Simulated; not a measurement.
# Ge₂H₄Cl₂: a spread of methods and bases

Aim: run Ge₂H₄Cl₂ under a spread of inputs, and see what each costs and gives.

Computed with an electronic-structure code, Gaussian basis. Level: the settings change from run to run.

## 1. The relaxed structure

The geometry comes from an earlier relaxation with PBE0-D4 in a triple-zeta def2 set; it is a stationary point, not always the lowest conformer.

SMILES `[Cl][GeH2][GeH2][Cl]`, 8 atoms, charge 0, spin multiplicity 1.

Atoms are counted from 1 here; the program's logs count them from 0.

Bond lengths: Cl1–Ge2 2.158 Å, Ge2–Ge3 2.428 Å, Ge2–H5 1.537 Å, Ge2–H6 1.534 Å, Ge3–Cl4 2.158 Å, Ge3–H7 1.534 Å, Ge3–H8 1.537 Å. Angles: Cl1–Ge2–Ge3 106.6°, Cl1–Ge2–H5 106.7°, Cl1–Ge2–H6 107.2°, Ge3–Ge2–H5 112.7°, Ge3–Ge2–H6 112.1°, H5–Ge2–H6 111.1°, Ge2–Ge3–Cl4 106.6°, Ge2–Ge3–H7 112.1°, Ge2–Ge3–H8 112.7°, Cl4–Ge3–H7 107.2°, Cl4–Ge3–H8 106.7°, H7–Ge3–H8 111.1°.

## 2. BHLYP/cc-pVDZ

Options: atoms shaken by 0.03 Å, D4 dispersion.

Input file in.yaml:

```yaml
crystal:
  periodic: [false, false, false]
  atoms:
    - {symbol: Cl, position_ang: [-1.475837, 1.857997, -1.266437]}
    - {symbol: Ge, position_ang: [-0.198776, 1.112101, 0.376630]}
    - {symbol: Ge, position_ang: [0.208463, -1.240408, -0.034061]}
    - {symbol: Cl, position_ang: [1.525138, -1.254800, -1.703846]}
    - {symbol: H, position_ang: [-1.023413, 1.378478, 1.712130]}
    - {symbol: H, position_ang: [1.118768, 1.951491, 0.380871]}
    - {symbol: H, position_ang: [-1.027062, -1.926709, -0.496058]}
    - {symbol: H, position_ang: [0.979250, -1.940395, 1.070024]}
basis:
  gaussian: {orbitals: cc-pVDZ}
hamiltonian: {xc: {name: BHLYP}, dispersion: d4}
```

Started as:

```
$ dft run in.yaml --threads 4 --pin off --events-out ev --progress --plain --max-ram 10444MiB
```

Standard output:

```text
Functional definition: BHLYP
  name "BHLYP"
  cite "Becke, J. Chem. Phys. 98, 1372 (1993) doi:10.1063/1.464304"
  cite "Becke, Phys. Rev. A 38, 3098 (1988) doi:10.1103/PhysRevA.38.3098"
  cite "Lee, Yang & Parr, Phys. Rev. B 37, 785 (1988) doi:10.1103/PhysRevB.37.785"
  parameter a = 0.5
  exchange = (1 - a)*b88_x + a*exact_x
  correlation = lyp_c
1214 factors; integrals over basis functions are off by at most 9.4e-4 eV
mean field evaluation 1: about -138145.7565 eV, gradient 1.6e1 eV
mean field evaluation 2: about -138146.0007 eV, gradient 1.4e1 eV
mean field evaluation 4: about -138146.5413 eV, gradient 9.2e-1 eV
mean field evaluation 8: about -138146.6592 eV, gradient 1.6e-2 eV
mean field evaluation 16: about -138146.6592 eV, gradient 5.9e-5 eV
mean field -138146.65919919 eV, -5076.7960864015 hartree, gradient 5.9e-5 eV, S^2 0.000000; 0 other end points of the search recorded, 0 dependent functions left out
reference -138146.65939264 eV, -5076.7960935105 hartree; 51, 51 occupied and 59, 59 virtual orbitals, 1214 factors
Total energy: -138147.00418667 eV, -5076.8087644574 hartree
```

Run time: 1.9 s. Hardware: 4 threads of Arm Neoverse V2, shared host; peak memory 0.32 GiB.

## 3. r2SCAN/ANO-RCC-VTZP

Set apart from the defaults: charge +1, multiplicity 2, restricted open-shell orbitals, atoms shaken by 0.15 Å, high accuracy.

Input file in.yaml:

```yaml
crystal:
  periodic: [false, false, false]
  atoms:
    - {symbol: Cl, position_ang: [-1.206371, 1.848961, -1.430849]}
    - {symbol: Ge, position_ang: [-0.158675, 1.324298, 0.389177]}
    - {symbol: Ge, position_ang: [0.238563, -1.169256, 0.099573]}
    - {symbol: Cl, position_ang: [1.512677, -0.905027, -2.062270]}
    - {symbol: H, position_ang: [-0.921629, 1.430909, 1.757015]}
    - {symbol: H, position_ang: [1.108300, 1.980285, 0.474312]}
    - {symbol: H, position_ang: [-1.146998, -1.854240, -0.420365]}
    - {symbol: H, position_ang: [0.986525, -1.617957, 0.919743]}
basis:
  gaussian: {orbitals: ANO-RCC-VTZP}
total_charge: 1
magnetization: {spin_polarized: false, initial_magnetization: 1}
hamiltonian: {xc: {name: r2SCAN}}
accuracy: high
output: {forces: true}
```

Launched as before.

Standard output, cut to the lines that bear on the results:

```text
Functional definition: r2SCAN
  name "r2SCAN"
  cite "Furness, Kaplan, Ning, Perdew & Sun, J. Phys. Chem. Lett. 11, 8208 (2020) doi:10.1021/acs.jpclett.0c02405"
  cite "Furness, Kaplan, Ning, Perdew & Sun, J. Phys. Chem. Lett. 11, 9248 (2020) doi:10.1021/acs.jpclett.0c03077"
  parent r2scan
[...]
3841 factors; integrals over basis functions are off by at most 4.3e-9 eV
[...]
mean field -139400.59085099 eV, -5122.8772246596 hartree, gradient 8.3e-8 eV, S^2 0.750000; 9 other end points of the search recorded, 0 dependent functions left out
[...]
reference -139400.59086060 eV, -5122.8772250130 hartree; 51, 50 occupied and 159, 160 virtual orbitals, 3841 factors
Total energy: -139400.59086060 eV, -5122.8772250130 hartree
Relativity: scalar
Atom 0 at    -1.206371     1.848961    -1.430849 Å, force     0.278922    -0.222623     0.944393 eV/Å
Atom 1 at    -0.158675     1.324298     0.389177 Å, force    -1.929807    -0.142689    -0.055951 eV/Å
Atom 2 at     0.238563    -1.169256     0.099573 Å, force    -7.714093     3.898463   -10.963084 eV/Å
Atom 3 at     1.512677    -0.905027    -2.062270 Å, force    -1.243964    -0.270626     2.386700 eV/Å
Atom 4 at    -0.921629     1.430909     1.757015 Å, force    -0.058509    -0.229093    -0.783958 eV/Å
Atom 5 at     1.108300     1.980285     0.474312 Å, force     1.715462     0.764644    -0.179554 eV/Å
Atom 6 at    -1.146998    -1.854240    -0.420365 Å, force     1.418448     0.714135     0.577563 eV/Å
Atom 7 at     0.986525    -1.617957     0.919743 Å, force     7.533541    -4.512210     8.073892 eV/Å
Dipole moment:    -0.063521    -0.254540     0.726757 e Å
```

Wall time 4.4 min (4 threads of Arm Neoverse V2, shared host); peak memory 1.9 GiB.

Largest force 13.960 eV/Å.

## 4. PBE-QIDH/aug-pcseg-2

Input file in.yaml:

```yaml
crystal:
  periodic: [false, false, false]
  atoms:
    - {symbol: Cl, position_ang: [-1.410893, 1.875451, -1.248571]}
    - {symbol: Ge, position_ang: [-0.206364, 1.133851, 0.380894]}
    - {symbol: Ge, position_ang: [0.215247, -1.212549, -0.080996]}
    - {symbol: Cl, position_ang: [1.567932, -1.275553, -1.760995]}
    - {symbol: H, position_ang: [-1.020282, 1.349046, 1.667050]}
    - {symbol: H, position_ang: [1.086205, 1.959639, 0.401585]}
    - {symbol: H, position_ang: [-1.059470, -1.957593, -0.496984]}
    - {symbol: H, position_ang: [0.919727, -1.929393, 1.082117]}
basis:
  gaussian: {orbitals: aug-pcseg-2}
hamiltonian: {xc: {name: PBE-QIDH}}
output: {forces: true}
```

Same command.

Standard output, cut to the lines that bear on the results:

```text
Functional definition: PBE-QIDH
  name "PBE-QIDH"
  cite "Brémond, Sancho-García, Pérez-Jiménez & Adamo, J. Chem. Phys. 141, 031101 (2014) doi:10.1063/1.4890314"
  cite "Perdew, Burke & Ernzerhof, Phys. Rev. Lett. 77, 3865 (1996) doi:10.1103/PhysRevLett.77.3865"
[...]
1945 factors; integrals over basis functions are off by at most 1.0e-3 eV
[...]
mean field -138097.79280925 eV, -5075.0002796941 hartree, gradient 6.1e-6 eV, S^2 0.000000; 0 other end points of the search recorded, 0 dependent functions left out
28 core orbitals not correlated: weight in the atoms' cores, before any rotation towards them, 1.000 or more for the frozen orbitals, at most 0.000 for the correlated occupied ones
reference -138097.79283084 eV, -5075.0002804875 hartree; 23, 23 occupied and 259, 259 virtual orbitals, 1945 factors
second order -23.60864166 eV of doubles, -0.00000000 eV of singles
[...]
Total energy: -138105.66237806 eV, -5075.2894810136 hartree
Atom 0 at    -1.410893     1.875451    -1.248571 Å, force     0.127306    -0.080331     0.171614 eV/Å
Atom 1 at    -0.206364     1.133851     0.380894 Å, force    -0.019673     0.065070    -0.002073 eV/Å
Atom 2 at     0.215247    -1.212549    -0.080996 Å, force     0.021373    -0.058767    -0.025890 eV/Å
Atom 3 at     1.567932    -1.275553    -1.760995 Å, force    -0.143188     0.008351     0.177988 eV/Å
Atom 4 at    -1.020282     1.349046     1.667050 Å, force     0.116041    -0.031819    -0.192442 eV/Å
Atom 5 at     1.086205     1.959639     0.401585 Å, force    -0.188527    -0.117908    -0.009193 eV/Å
Atom 6 at    -1.059470    -1.957593    -0.496984 Å, force     0.186389     0.108659     0.053868 eV/Å
Atom 7 at     0.919727    -1.929393     1.082117 Å, force    -0.099720     0.106744    -0.173872 eV/Å
Dipole moment:    -0.026302    -0.120393     0.586844 e Å
```

Wall time 35 s (4 threads of Arm Neoverse V2, shared host); peak memory 1.5 GiB.

Largest force 0.229 eV/Å, dipole 2.88 D.

## 5. HSE06/def2-mTZVPP

Options: density fitting with cc-pVTZ-jkfit, D4 dispersion, high accuracy.

in.yaml, as its differences from that of step 4:

```diff
@@ -12,4 +12,5 @@
 basis:
-  gaussian: {orbitals: aug-pcseg-2}
-hamiltonian: {xc: {name: PBE-QIDH}}
+  gaussian: {orbitals: def2-mTZVPP, fitting: {mean_field: cc-pVTZ-jkfit}}
+hamiltonian: {xc: {name: HSE06}, dispersion: d4}
+accuracy: high
 output: {forces: true}
```

Launched as before.

Standard output, cut to the lines that bear on the results:

```text
Functional definition: HSE06
  name "HSE06"
  cite "Heyd, Scuseria & Ernzerhof, J. Chem. Phys. 118, 8207 (2003) doi:10.1063/1.1564060"
  cite "Krukau, Vydrov, Izmaylov & Scuseria, J. Chem. Phys. 125, 224106 (2006) doi:10.1063/1.2404663"
  cite "Heyd & Scuseria, J. Chem. Phys. 120, 7274 (2004) doi:10.1063/1.1668634"
  cite "Ernzerhof & Perdew, J. Chem. Phys. 109, 3313 (1998) doi:10.1063/1.476928"
  cite "Perdew, Burke & Ernzerhof, Phys. Rev. Lett. 77, 3865 (1996) doi:10.1103/PhysRevLett.77.3865"
  parent pbe
[...]
  # The whole range is PBE's own exchange, as in plane waves. The composition of these papers is wPBEh.
[...]
776 factors; integrals over basis functions are off by at most 2.0e-1 eV
776 factors; integrals over basis functions are off by at most 2.4e-10 eV
[...]
reference -138126.94808666 eV, -5076.0717163768 hartree; 51, 51 occupied and 95, 95 virtual orbitals, 776 factors
Total energy: -138127.13734038 eV, -5076.0786713227 hartree
Atom 0 at    -1.410893     1.875451    -1.248571 Å, force    -0.100431     0.064839    -0.131346 eV/Å
Atom 1 at    -0.206364     1.133851     0.380894 Å, force     0.118040    -0.031790     0.167685 eV/Å
Atom 2 at     0.215247    -1.212549    -0.080996 Å, force    -0.132098    -0.033984     0.155754 eV/Å
Atom 3 at     1.567932    -1.275553    -1.760995 Å, force     0.112202    -0.010139    -0.136895 eV/Å
Atom 4 at    -1.020282     1.349046     1.667050 Å, force     0.024316    -0.000989    -0.036397 eV/Å
Atom 5 at     1.086205     1.959639     0.401585 Å, force    -0.043002    -0.019321     0.002766 eV/Å
Atom 6 at    -1.059470    -1.957593    -0.496984 Å, force     0.042137     0.015831     0.013645 eV/Å
Atom 7 at     0.919727    -1.929393     1.082117 Å, force    -0.021163     0.015552    -0.035211 eV/Å
Dipole moment:    -0.027760    -0.127084     0.619504 e Å
```

Run time: 3.8 s. Hardware: 4 threads of Arm Neoverse V2, shared host; peak memory 0.57 GiB.

Largest force 0.208 eV/Å, dipole 3.04 D.

## 6. r2SCAN/6-31G

This run has atoms shaken by 0.03 Å, D3(BJ) with three-body dispersion.

Input file in.yaml:

```yaml
crystal:
  periodic: [false, false, false]
  atoms:
    - {symbol: Cl, position_ang: [-1.403358, 1.896580, -1.286782]}
    - {symbol: Ge, position_ang: [-0.161727, 1.119995, 0.369153]}
    - {symbol: Ge, position_ang: [0.234700, -1.191169, -0.137751]}
    - {symbol: Cl, position_ang: [1.562604, -1.324688, -1.767421]}
    - {symbol: H, position_ang: [-1.029344, 1.391153, 1.679113]}
    - {symbol: H, position_ang: [1.100285, 1.914566, 0.406577]}
    - {symbol: H, position_ang: [-1.036184, -1.936068, -0.493047]}
    - {symbol: H, position_ang: [0.981048, -1.951304, 1.073490]}
basis:
  gaussian: {orbitals: 6-31G}
hamiltonian: {xc: {name: r2SCAN}, dispersion: d3bjatm}
output: {forces: true}
```

The command is unchanged.

Standard output, cut to the lines that bear on the results:

```text
Functional definition: r2SCAN
  name "r2SCAN"
  cite "Furness, Kaplan, Ning, Perdew & Sun, J. Phys. Chem. Lett. 11, 8208 (2020) doi:10.1021/acs.jpclett.0c02405"
  cite "Furness, Kaplan, Ning, Perdew & Sun, J. Phys. Chem. Lett. 11, 9248 (2020) doi:10.1021/acs.jpclett.0c03077"
  parent r2scan
[...]
1242 factors; their error is unknown
[...]
mean field -138125.02771920 eV, -5076.0011441742 hartree, gradient 2.0e-5 eV, S^2 0.000000; 0 other end points of the search recorded, 0 dependent functions left out
[...]
reference -138125.02773257 eV, -5076.0011446655 hartree; 51, 51 occupied and 41, 41 virtual orbitals, 1242 factors
Total energy: -138125.09241610 eV, -5076.0035217415 hartree
Atom 0 at    -1.403358     1.896580    -1.286782 Å, force    -0.339528     0.268893    -0.516322 eV/Å
Atom 1 at    -0.161727     1.119995     0.369153 Å, force    -0.791046    -0.137855     1.163508 eV/Å
Atom 2 at     0.234700    -1.191169    -0.137751 Å, force    -0.745700    -0.607723     2.781352 eV/Å
Atom 3 at     1.562604    -1.324688    -1.767421 Å, force     1.551325    -0.108637    -1.993140 eV/Å
Atom 4 at    -1.029344     1.391153     1.679113 Å, force     0.473627    -0.241454    -0.637378 eV/Å
Atom 5 at     1.100285     1.914566     0.406577 Å, force     0.625596     0.425448    -0.017878 eV/Å
Atom 6 at    -1.036184    -1.936068    -0.493047 Å, force    -0.273757    -0.110893    -0.102763 eV/Å
Atom 7 at     0.981048    -1.951304     1.073490 Å, force    -0.500516     0.512221    -0.677378 eV/Å
Dipole moment:     0.028046    -0.177448     0.787388 e Å
```

Run time: 2.2 s. Hardware: 4 threads of Arm Neoverse V2, shared host.

Largest force 2.943 eV/Å, dipole 3.88 D.

(Continued in part 2 of 2.)
